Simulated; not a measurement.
**YN: biaxial against axial strain**

This session takes YN and sets out to strain the cell in the xy plane and along z independently.

Method: DFT PBEsol, scalar-relativistic, plane waves, PAW.

## (1) The structure to begin with

Symmetry: Fm-3m, No. 225, cubic system. Conventional cell: a = 4.877 Å, b = 4.877 Å, c = 4.877 Å, α = 90.00°, β = 90.00°, γ = 90.00°. Y (site symmetry m-3m) has 6 N at 2.44 Å in its first shell of neighbours. N (site symmetry m-3m) has 6 Y at 2.44 Å in its first shell of neighbours.

Coordinates:

```cif
data_structure
_symmetry_space_group_name_H-M 'P 1'
_symmetry_Int_Tables_number 1
_cell_length_a 3.4486
_cell_length_b 3.4486
_cell_length_c 3.4486
_cell_angle_alpha 60.000
_cell_angle_beta 60.000
_cell_angle_gamma 60.000
_cell_volume 29.00
loop_
_atom_site_label
_atom_site_type_symbol
_atom_site_fract_x
_atom_site_fract_y
_atom_site_fract_z
_atom_site_occupancy
Y1 Y 0.00000 0.00000 0.00000 1
N1 N 0.50000 0.50000 0.50000 1
```

The cell is taken as given, not relaxed at this level.

## (2) The undisturbed cell

input.yaml reads:

```yaml
crystal:
  lattice:
    - [0.0, 2.4385, 2.4385]
    - [2.4385, 0.0, 2.4385]
    - [2.4385, 2.4385, 0.0]
  atoms:
    - { symbol: "Y", position: [0.0, 0.0, 0.0] }
    - { symbol: "N", position: [0.5, 0.5, 0.5] }
basis:
  ecutwfc: 420
kpoints:
  mp_grid: { grid: [12, 12, 12] }
hamiltonian:
  xc: pbesol
scf:
  occupations: { method: gaussian, width: 0.03 }
output:
  forces: true
  stress: true
  eigenvalues: true
```

Command:

```
> dft run input.yaml --threads 1 --pin off --max-ram 2560MiB --backend cpu --events-out ev --progress --plain --runs-dir out
```

Log (excerpt; [...] marks lines left out):

```text
Warning: RAYON_NUM_THREADS=1 ignored (pool sized by the plan → 1); use --threads N
[...]
Pseudopotentials: kind: paw
Pseudopotential: Y, paw, valence charge 11, recommended cutoff 420 eV (normal), Y.paw
Pseudopotential: N, paw, valence charge 5, recommended cutoff 420 eV (normal), N.paw
Functional definition: PBEsol
[...]
Crystal: 2 atoms, lattice volume = 29.000 Å³
Basis set: ecut = 420 eV, 537 PW (Γ), exchange–correlation on 48×48×48 points (8 copies of the dense FFT grid, shifted against one another)
Bands: 12, of which v1, the nominal top of the filled ones, is band 8 counted from 1 (7 counted from 0)
Symmetry: 48 space group operations
Space group: Fm-3m (ITA 225), of the structure as read, at distance tolerance 3.1e-5 Å
[...]
SCF converged after 6 iterations
Free energy (F): -4177.239163 eV
[...]
E sigma→0 (E₀):  -4177.239161 eV
Entropy (-TS):   -0.000004 eV (-0.002 meV/atom)
Fermi energy:    11.972252 eV
[...]
--- Forces (eV/Å), atoms counted from 1 ---
  atom   1  Y     -0.00000000    -0.00000000     0.00000000
  atom   2  N      0.00000000    -0.00000000    -0.00000000
[...]
--- Stress (GPa, compression-positive) ---
       -2.130258       0.000000      -0.000000
        0.000000      -2.130258      -0.000000
       -0.000000      -0.000000      -2.130258
  P = ⅓ Tr σ = -2.1303 GPa (-21.303 kbar)
--- Band table (eV; the first three rows and the last of 72) ---
  k-point 0: bands = ["-28.7043", "-8.3767", "-8.3767", "-8.3767", "-0.9375", "11.9226", "11.9226", "11.9226", "15.0319", "15.0319", "15.0319", "16.0751"]
[...]
```


The reference gives a free energy of -4177.2392 eV, pressure -2.13 GPa, largest force 0.000 eV/Å and gap on the mesh 0.10 eV.

## (3) Next: biaxial against axial strain

The cell is strained by p along both x and y and by q along z, with fractional coordinates fixed.

## (4) Point p = -0.080, q = -0.080

input.yaml: that of step 2 with these lines changed.

```diff
@@ -2,5 +2,5 @@
   lattice:
-    - [0.0, 2.4385, 2.4385]
-    - [2.4385, 0.0, 2.4385]
-    - [2.4385, 2.4385, 0.0]
+    - [0.0, 2.24342, 2.24342]
+    - [2.24342, 0.0, 2.24342]
+    - [2.24342, 2.24342, 0.0]
   atoms:
```

Command:

```
> dft run input.yaml --threads 1 --pin off --max-ram 2560MiB --backend cpu --events-out ev --progress --plain --runs-dir out
```

Log (excerpt; [...] marks lines left out):

```text
Warning: RAYON_NUM_THREADS=1 ignored (pool sized by the plan → 1); use --threads N
[...]
[... 4 set-up lines as earlier in the session ...]
[...]
Crystal: 2 atoms, lattice volume = 22.582 Å³
[...]
  atom   1  Y     -0.00000000    -0.00000000    -0.00000000
  atom   2  N      0.00000000    -0.00000000    -0.00000000
[...]
--- Stress (GPa, compression-positive) ---
       66.255870       0.000000       0.000000
        0.000000      66.255870      -0.000000
        0.000000      -0.000000      66.255870
  P = ⅓ Tr σ = 66.2559 GPa (662.559 kbar)
--- Band table (eV; the first three rows and the last of 72) ---
  k-point 0: bands = ["-23.8752", "-3.1631", "-3.1631", "-3.1631", "2.4572", "15.8274", "15.8274", "15.8274", "19.2438", "19.2438", "19.2438", "21.9859"]
[...]
```

Wall time 1.2 s (1 thread of Arm Neoverse V2, shared host); peak memory 0.28 GiB.

## (5) Point p = -0.080, q = 0.000

input.yaml: that of step 4 with these lines changed.

```diff
@@ -2,4 +2,4 @@
   lattice:
-    - [0.0, 2.24342, 2.24342]
-    - [2.24342, 0.0, 2.24342]
+    - [0.0, 2.24342, 2.4385]
+    - [2.24342, 0.0, 2.4385]
     - [2.24342, 2.24342, 0.0]
```

Command:

```
> dft run input.yaml --threads 1 --pin off --max-ram 2560MiB --backend cpu --events-out ev --progress --plain --runs-dir out
```

Log (excerpt; [...] marks lines left out):

```text
[...]
SCF converged after 6 iterations
Free energy (F): -4176.656803 eV
[...]
E sigma→0 (E₀):  -4176.656782 eV
Entropy (-TS):   -0.000042 eV (-0.021 meV/atom)
Fermi energy:    14.488813 eV
[...]
--- Forces (eV/Å), atoms counted from 1 ---
  atom   1  Y     -0.00000000     0.00000000     0.00000000
  atom   2  N      0.00000000     0.00000000     0.00000000
[...]
--- Stress (GPa, compression-positive) ---
       53.565206       0.000000       0.000000
        0.000000      53.565206       0.000000
        0.000000       0.000000      12.467251
  P = ⅓ Tr σ = 39.8659 GPa (398.659 kbar)
--- Band table (eV; the first three rows and the last of 163) ---
  k-point 0: bands = ["-25.5082", "-4.9965", "-4.9732", "-4.9732", "1.1875", "14.0758", "14.6305", "14.6305", "17.1892", "18.1192", "18.1192", "18.4762"]
[...]
```

It took 3 s on 1 thread of Arm Neoverse V2, shared host; peak memory 0.33 GiB.

## (6) Point p = -0.080, q = 0.080

input.yaml: that of step 5 with these lines changed.

```diff
@@ -2,4 +2,4 @@
   lattice:
-    - [0.0, 2.24342, 2.4385]
-    - [2.24342, 0.0, 2.4385]
+    - [0.0, 2.24342, 2.63358]
+    - [2.24342, 0.0, 2.63358]
     - [2.24342, 2.24342, 0.0]
```

Command:

```
> dft run input.yaml --threads 1 --pin off --max-ram 2560MiB --backend cpu --events-out ev --progress --plain --runs-dir out
```

Log (excerpt; [...] marks lines left out):

```text
Warning: RAYON_NUM_THREADS=1 ignored (pool sized by the plan → 1); use --threads N
[...]
[... 4 set-up lines as earlier in the session ...]
[...]
Crystal: 2 atoms, lattice volume = 26.509 Å³
[...]
  atom   1  Y     -0.00000000     0.00000000     0.00000000
  atom   2  N      0.00000000    -0.00000000     0.00000000
[...]
--- Stress (GPa, compression-positive) ---
       44.408135       0.000000       0.000000
        0.000000      44.408135       0.000000
        0.000000       0.000000      -9.382903
  P = ⅓ Tr σ = 26.4778 GPa (264.778 kbar)
--- Band table (eV; the first three rows and the last of 163) ---
  k-point 0: bands = ["-26.9164", "-6.6270", "-6.4708", "-6.4708", "0.1250", "12.7543", "13.5432", "13.5432", "15.5126", "15.6270", "17.1929", "17.1929"]
[...]
```

It took 2.4 s on 1 thread of Arm Neoverse V2, shared host; peak memory 0.32 GiB.

## (7) At p = 0.000, q = -0.080

input.yaml: that of step 6 with these lines changed.

```diff
@@ -2,5 +2,5 @@
   lattice:
-    - [0.0, 2.24342, 2.63358]
-    - [2.24342, 0.0, 2.63358]
-    - [2.24342, 2.24342, 0.0]
+    - [0.0, 2.4385, 2.24342]
+    - [2.4385, 0.0, 2.24342]
+    - [2.4385, 2.4385, 0.0]
   atoms:
```

Command:

```
> dft run input.yaml --threads 1 --pin off --max-ram 2560MiB --backend cpu --events-out ev --progress --plain --runs-dir out
```

Log (excerpt; [...] marks lines left out):

```text
[...]
SCF converged after 6 iterations
Free energy (F): -4177.003577 eV
[...]
E sigma→0 (E₀):  -4177.003553 eV
Entropy (-TS):   -0.000049 eV (-0.024 meV/atom)
Fermi energy:    13.315113 eV
[...]
--- Forces (eV/Å), atoms counted from 1 ---
  atom   1  Y     -0.00000000     0.00000000     0.00000000
  atom   2  N      0.00000000    -0.00000000    -0.00000000
[...]
--- Stress (GPa, compression-positive) ---
        5.259315       0.000000      -0.000000
        0.000000       5.259315      -0.000000
       -0.000000      -0.000000      41.118141
  P = ⅓ Tr σ = 17.2123 GPa (172.123 kbar)
--- Band table (eV; the first three rows and the last of 163) ---
  k-point 0: bands = ["-27.1139", "-6.7259", "-6.7070", "-6.7070", "0.0595", "12.9566", "12.9566", "13.5264", "16.1403", "16.1403", "16.9405", "17.1393"]
[...]
```

Run time: 3.1 s. Hardware: 1 thread of Arm Neoverse V2, shared host; peak memory 0.33 GiB.

## (8) At p = 0.000, q = 0.080

input.yaml: that of step 7 with these lines changed.

```diff
@@ -2,4 +2,4 @@
   lattice:
-    - [0.0, 2.4385, 2.24342]
-    - [2.4385, 0.0, 2.24342]
+    - [0.0, 2.4385, 2.63358]
+    - [2.4385, 0.0, 2.63358]
     - [2.4385, 2.4385, 0.0]
```

Command:

```
> dft run input.yaml --threads 1 --pin off --max-ram 2560MiB --backend cpu --events-out ev --progress --plain --runs-dir out
```

Log (excerpt; [...] marks lines left out):

```text
[...]
SCF converged after 6 iterations
Free energy (F): -4177.071683 eV
[...]
E sigma→0 (E₀):  -4177.071683 eV
Entropy (-TS):   -0.000001 eV (-0.001 meV/atom)
Fermi energy:    11.026248 eV
[...]
--- Forces (eV/Å), atoms counted from 1 ---
  atom   1  Y     -0.00000000     0.00000000     0.00000000
  atom   2  N      0.00000000     0.00000000    -0.00000000
[...]
--- Stress (GPa, compression-positive) ---
       -7.514029       0.000000       0.000000
        0.000000      -7.514029       0.000000
        0.000000       0.000000     -18.005067
  P = ⅓ Tr σ = -11.0110 GPa (-110.110 kbar)
--- Band table (eV; the first three rows and the last of 163) ---
  k-point 0: bands = ["-30.0530", "-9.8469", "-9.7552", "-9.7552", "-1.7943", "10.7301", "10.9714", "10.9714", "13.4776", "13.7424", "14.1282", "14.1282"]
[...]
```

Wall time 2.6 s (1 thread of Arm Neoverse V2, shared host); peak memory 0.33 GiB.

## (9) p = 0.080, q = -0.080

input.yaml: that of step 8 with these lines changed.

```diff
@@ -2,5 +2,5 @@
   lattice:
-    - [0.0, 2.4385, 2.63358]
-    - [2.4385, 0.0, 2.63358]
-    - [2.4385, 2.4385, 0.0]
+    - [0.0, 2.63358, 2.24342]
+    - [2.63358, 0.0, 2.24342]
+    - [2.63358, 2.63358, 0.0]
   atoms:
```

Command:

```
> dft run input.yaml --threads 1 --pin off --max-ram 2560MiB --backend cpu --events-out ev --progress --plain --runs-dir out
```

Log (excerpt; [...] marks lines left out):

```text
[...]
SCF converged after 6 iterations
Free energy (F): -4176.784888 eV
[...]
E sigma→0 (E₀):  -4176.784824 eV
Entropy (-TS):   -0.000127 eV (-0.064 meV/atom)
Fermi energy:    11.327731 eV
[...]
--- Forces (eV/Å), atoms counted from 1 ---
  atom   1  Y     -0.00000000     0.00000000     0.00000000
  atom   2  N      0.00000000    -0.00000000    -0.00000000
[...]
--- Stress (GPa, compression-positive) ---
      -16.659051       0.000000      -0.000000
        0.000000     -16.659051       0.000000
       -0.000000      -0.000000      23.043807
  P = ⅓ Tr σ = -3.4248 GPa (-34.248 kbar)
--- Band table (eV; the first three rows and the last of 163) ---
  k-point 0: bands = ["-29.8254", "-9.6038", "-9.6038", "-9.5622", "-1.7703", "10.7520", "10.7520", "11.5496", "13.1890", "13.7275", "13.7275", "14.9177"]
[...]
```

It took 2.6 s on 1 thread of Arm Neoverse V2, shared host; peak memory 0.33 GiB.

## (10) p = 0.080, q = 0.000

input.yaml: that of step 9 with these lines changed.

```diff
@@ -2,4 +2,4 @@
   lattice:
-    - [0.0, 2.63358, 2.24342]
-    - [2.63358, 0.0, 2.24342]
+    - [0.0, 2.63358, 2.4385]
+    - [2.63358, 0.0, 2.4385]
     - [2.63358, 2.63358, 0.0]
```

Command:

```
> dft run input.yaml --threads 1 --pin off --max-ram 2560MiB --backend cpu --events-out ev --progress --plain --runs-dir out
```

Log (excerpt; [...] marks lines left out):

```text
[...]
SCF converged after 6 iterations
Free energy (F): -4176.823914 eV
[...]
E sigma→0 (E₀):  -4176.823908 eV
Entropy (-TS):   -0.000011 eV (-0.006 meV/atom)
Fermi energy:    10.100804 eV
[...]
--- Forces (eV/Å), atoms counted from 1 ---
  atom   1  Y     -0.00000000     0.00000000     0.00000000
  atom   2  N      0.00000000     0.00000000    -0.00000000
[...]
--- Stress (GPa, compression-positive) ---
      -21.365274       0.000000       0.000000
        0.000000     -21.365274      -0.000000
        0.000000       0.000000     -12.908508
  P = ⅓ Tr σ = -18.5464 GPa (-185.464 kbar)
--- Band table (eV; the first three rows and the last of 163) ---
  k-point 0: bands = ["-31.3751", "-11.1704", "-11.1704", "-11.0943", "-2.5698", "9.8445", "9.8445", "10.0786", "12.4120", "12.6269", "12.6269", "13.1828"]
[...]
```

Wall time 2.7 s (1 thread of Arm Neoverse V2, shared host); peak memory 0.34 GiB.

## (11) Point p = 0.080, q = 0.080

input.yaml: that of step 10 with these lines changed.

```diff
@@ -2,4 +2,4 @@
   lattice:
-    - [0.0, 2.63358, 2.4385]
-    - [2.63358, 0.0, 2.4385]
+    - [0.0, 2.63358, 2.63358]
+    - [2.63358, 0.0, 2.63358]
     - [2.63358, 2.63358, 0.0]
@@ -20 +20,5 @@
   eigenvalues: true
+  write_density: true
+  write_potential: true
+  elf: true
+  volumetric_format: npy
```

Command:

```
> dft run input.yaml --threads 1 --pin off --max-ram 2560MiB --backend cpu --events-out ev --progress --plain --runs-dir out
```

Log (excerpt; [...] marks lines left out):

```text
Warning: RAYON_NUM_THREADS=1 ignored (pool sized by the plan → 1); use --threads N
[...]
[... 4 set-up lines as earlier in the session ...]
[...]
Crystal: 2 atoms, lattice volume = 36.532 Å³
[...]
  atom   1  Y     -0.00000000     0.00000000    -0.00000000
  atom   2  N      0.00000000    -0.00000000     0.00000000
[...]
--- Stress (GPa, compression-positive) ---
      -24.844467       0.000000       0.000000
       -0.000000     -24.844467       0.000000
        0.000000       0.000000     -24.844467
  P = ⅓ Tr σ = -24.8445 GPa (-248.445 kbar)
--- Band table (eV; the first three rows and the last of 72) ---
  k-point 0: bands = ["-32.6786", "-12.4642", "-12.4642", "-12.4642", "-3.2692", "9.0114", "9.0114", "9.0114", "11.2905", "11.7310", "11.7310", "11.7310"]
[...]
```

Wall time 2.2 s (1 thread of Arm Neoverse V2, shared host); peak memory 0.31 GiB.

The maps below are laid out on this run's own conventional cell (a, b, c = 5.267, 5.267, 5.267 Å).

Density in a lattice plane of the grid's cell (edges 5.27 and 5.27 Å, at 0.000 of the third edge), which holds Y and N.

Ten even steps from ' ' (0.08 e/Å³) to '@' (3.60 e/Å³):
```
@@@@%%++::      ..::++%%@@%%++::..      ::++%%@@
%%##++--..        ..--==++==--..        ..--++##
----::..            ....::....            ..::--
..                                              
                                                
                        ..                      
::....            ..::------::..            ....
++==--..        ..--++##%%##++--..        ..--==
@@%%++::..      ::++%%@@@@@@%%++::      ..::++%%
@@@@##--..      ::**@@@@%%@@@@**::      ..--##@@
@@%%++::..      ::++%%@@@@@@%%++::      ..::++%%
++==--..        ..--++##%%##++--..        ..--==
::....            ..::------::..            ....
                        ..                      
                                                
..                                              
----::..            ....::....            ..::--
%%##++--..        ..--==++==--..        ..--++##
@@@@%%++::      ..::++%%@@%%++::..      ::++%%@@
%%@@@@**::      ..--##@@@@@@##--..      ::**@@@@
```
Columns run along the first of these edges and rows up along the second, over one cell in 24 and 20 even steps from the bottom left corner. Atoms in the plane (fractional): Y at (0.00, 0.00), Y at (0.50, 0.50), N at (0.00, 0.50), N at (0.50, 0.00).

ELF in the same plane.

Ten even steps from ' ' (0.04) to '@' (0.85):
```
**%%@@@@##::..++%%@@%%++--++%%@@%%++..::##@@@@%%
@@@@@@%%==....==##@@@@@@%%@@@@@@##==....==%%@@@@
@@@@##==..  ..--**%%%%@@@@@@%%%%**--..  ..==##@@
----::        ::--++++******++++--::        ::--
..........      ..................      ........
****++++--::        ::------::        ::--++++**
@@@@%%%%**--..  ..==##@@@@@@##==..  ..--**%%%%@@
%%@@@@@@##==....==%%@@@@@@@@@@%%==....==##@@@@@@
--++%%@@%%++..::##@@@@%%**%%@@@@##::..++%%@@%%++
  ::##@@%%++..--##@@@@**--**@@@@##--..++%%@@##::
--++%%@@%%++..::##@@@@%%**%%@@@@##::..++%%@@%%++
%%@@@@@@##==....==%%@@@@@@@@@@%%==....==##@@@@@@
@@@@%%%%**--..  ..==##@@@@@@##==..  ..--**%%%%@@
****++++--::        ::------::        ::--++++**
..........      ..................      ........
----::        ::--++++******++++--::        ::--
@@@@##==..  ..--**%%%%@@@@@@%%%%**--..  ..==##@@
@@@@@@%%==....==##@@@@@@%%@@@@@@##==....==%%@@@@
**%%@@@@##::..++%%@@%%++--++%%@@%%++..::##@@@@%%
--**@@@@##--..++%%@@##::  ::##@@%%++..--##@@@@**
```
Columns run along the first of these edges and rows up along the second, over one cell in 24 and 20 even steps from the bottom left corner. Atoms in the plane (fractional): Y at (0.00, 0.00), Y at (0.50, 0.50), N at (0.00, 0.50), N at (0.50, 0.00).

Both are smooth fields of the valence electrons: close to the nuclei they are not physical.

The highest ELF values outside the cores: 0.83 in the shell around N, 0.7 Å from N.

## (12) At p = -0.080, q = -0.040

input.yaml: that of step 11 with these lines changed.

```diff
@@ -2,5 +2,5 @@
   lattice:
-    - [0.0, 2.63358, 2.63358]
-    - [2.63358, 0.0, 2.63358]
-    - [2.63358, 2.63358, 0.0]
+    - [0.0, 2.24342, 2.34096]
+    - [2.24342, 0.0, 2.34096]
+    - [2.24342, 2.24342, 0.0]
   atoms:
```

Command:

```
> dft run input.yaml --threads 1 --pin off --max-ram 2560MiB --backend cpu --events-out ev --progress --plain --runs-dir out
```

Log (excerpt; [...] marks lines left out):

```text
[...]
SCF converged after 6 iterations
Free energy (F): -4176.519561 eV
[...]
E sigma→0 (E₀):  -4176.519518 eV
Entropy (-TS):   -0.000085 eV (-0.043 meV/atom)
Fermi energy:    15.084519 eV
[...]
--- Forces (eV/Å), atoms counted from 1 ---
  atom   1  Y     -0.00000000     0.00000000     0.00000000
  atom   2  N      0.00000000     0.00000000     0.00000000
[...]
--- Stress (GPa, compression-positive) ---
       59.367519       0.000000       0.000000
        0.000000      59.367519       0.000000
        0.000000       0.000000      33.869645
  P = ⅓ Tr σ = 50.8682 GPa (508.682 kbar)
--- Band table (eV; the first three rows and the last of 163) ---
  k-point 0: bands = ["-24.7215", "-4.1128", "-4.1128", "-4.1007", "1.7914", "14.8810", "15.2157", "15.2157", "18.1617", "18.6525", "18.6525", "20.2103"]
[...]
```

Run time: 2.9 s. Hardware: 1 thread of Arm Neoverse V2, shared host; peak memory 0.32 GiB.

Axes a, b and c in the maps are those of this run's conventional cell (a, b, c = 3.173, 3.173, 4.682 Å).

Density in a lattice plane of the grid's cell (edges 3.17 and 4.68 Å, at 0.000 of the third edge), which holds Y and N.

Values in e/Å³, 12 rows by 8 columns:
```
3.69 2.97 0.94 0.20 0.14 0.20 0.94 2.97
1.51 1.00 0.32 0.12 0.11 0.12 0.32 1.00
0.42 0.32 0.17 0.11 0.09 0.11 0.17 0.32
0.87 0.63 0.30 0.14 0.11 0.14 0.30 0.63
2.95 1.90 0.61 0.22 0.14 0.22 0.61 1.90
3.59 3.00 0.84 0.26 0.15 0.26 0.84 3.00
2.95 1.90 0.61 0.22 0.14 0.22 0.61 1.90
0.87 0.63 0.30 0.14 0.11 0.14 0.30 0.63
0.42 0.32 0.17 0.11 0.09 0.11 0.17 0.32
1.51 1.00 0.32 0.12 0.11 0.12 0.32 1.00
3.69 2.97 0.94 0.20 0.14 0.20 0.94 2.97
3.12 3.69 1.40 0.26 0.16 0.26 1.40 3.69
```
Columns run along the first of these edges and rows up along the second, over one cell in 8 and 12 even steps from the bottom left corner. Atoms in the plane (fractional): Y at (0.00, 0.00), N at (0.00, 0.50).

ELF in the same plane.

Ten even steps from '0' (0.04) to '9' (0.85):
```
6799830000038997
9999620000026999
9986300000003689
5432000000000234
1111000000000111
5554421101124455
8888752101257888
7899863101368998
2489973101379984
0179973101379971
2489973101379984
7899863101368998
8888752101257888
5554421101124455
1111000000000111
5432000000000234
9986300000003689
9999620000026999
6799830000038997
3589940000049985
```
Columns run along the first of these edges and rows up along the second, over one cell in 16 and 20 even steps from the bottom left corner. Atoms in the plane (fractional): Y at (0.00, 0.00), N at (0.00, 0.50).

Both are smooth fields of the valence electrons: close to the nuclei they are not physical.

Outside the cores ELF peaks at 0.83 beside N, off the lines to its neighbours, 0.7 Å from N.

(Continued in part 2 of 3.)
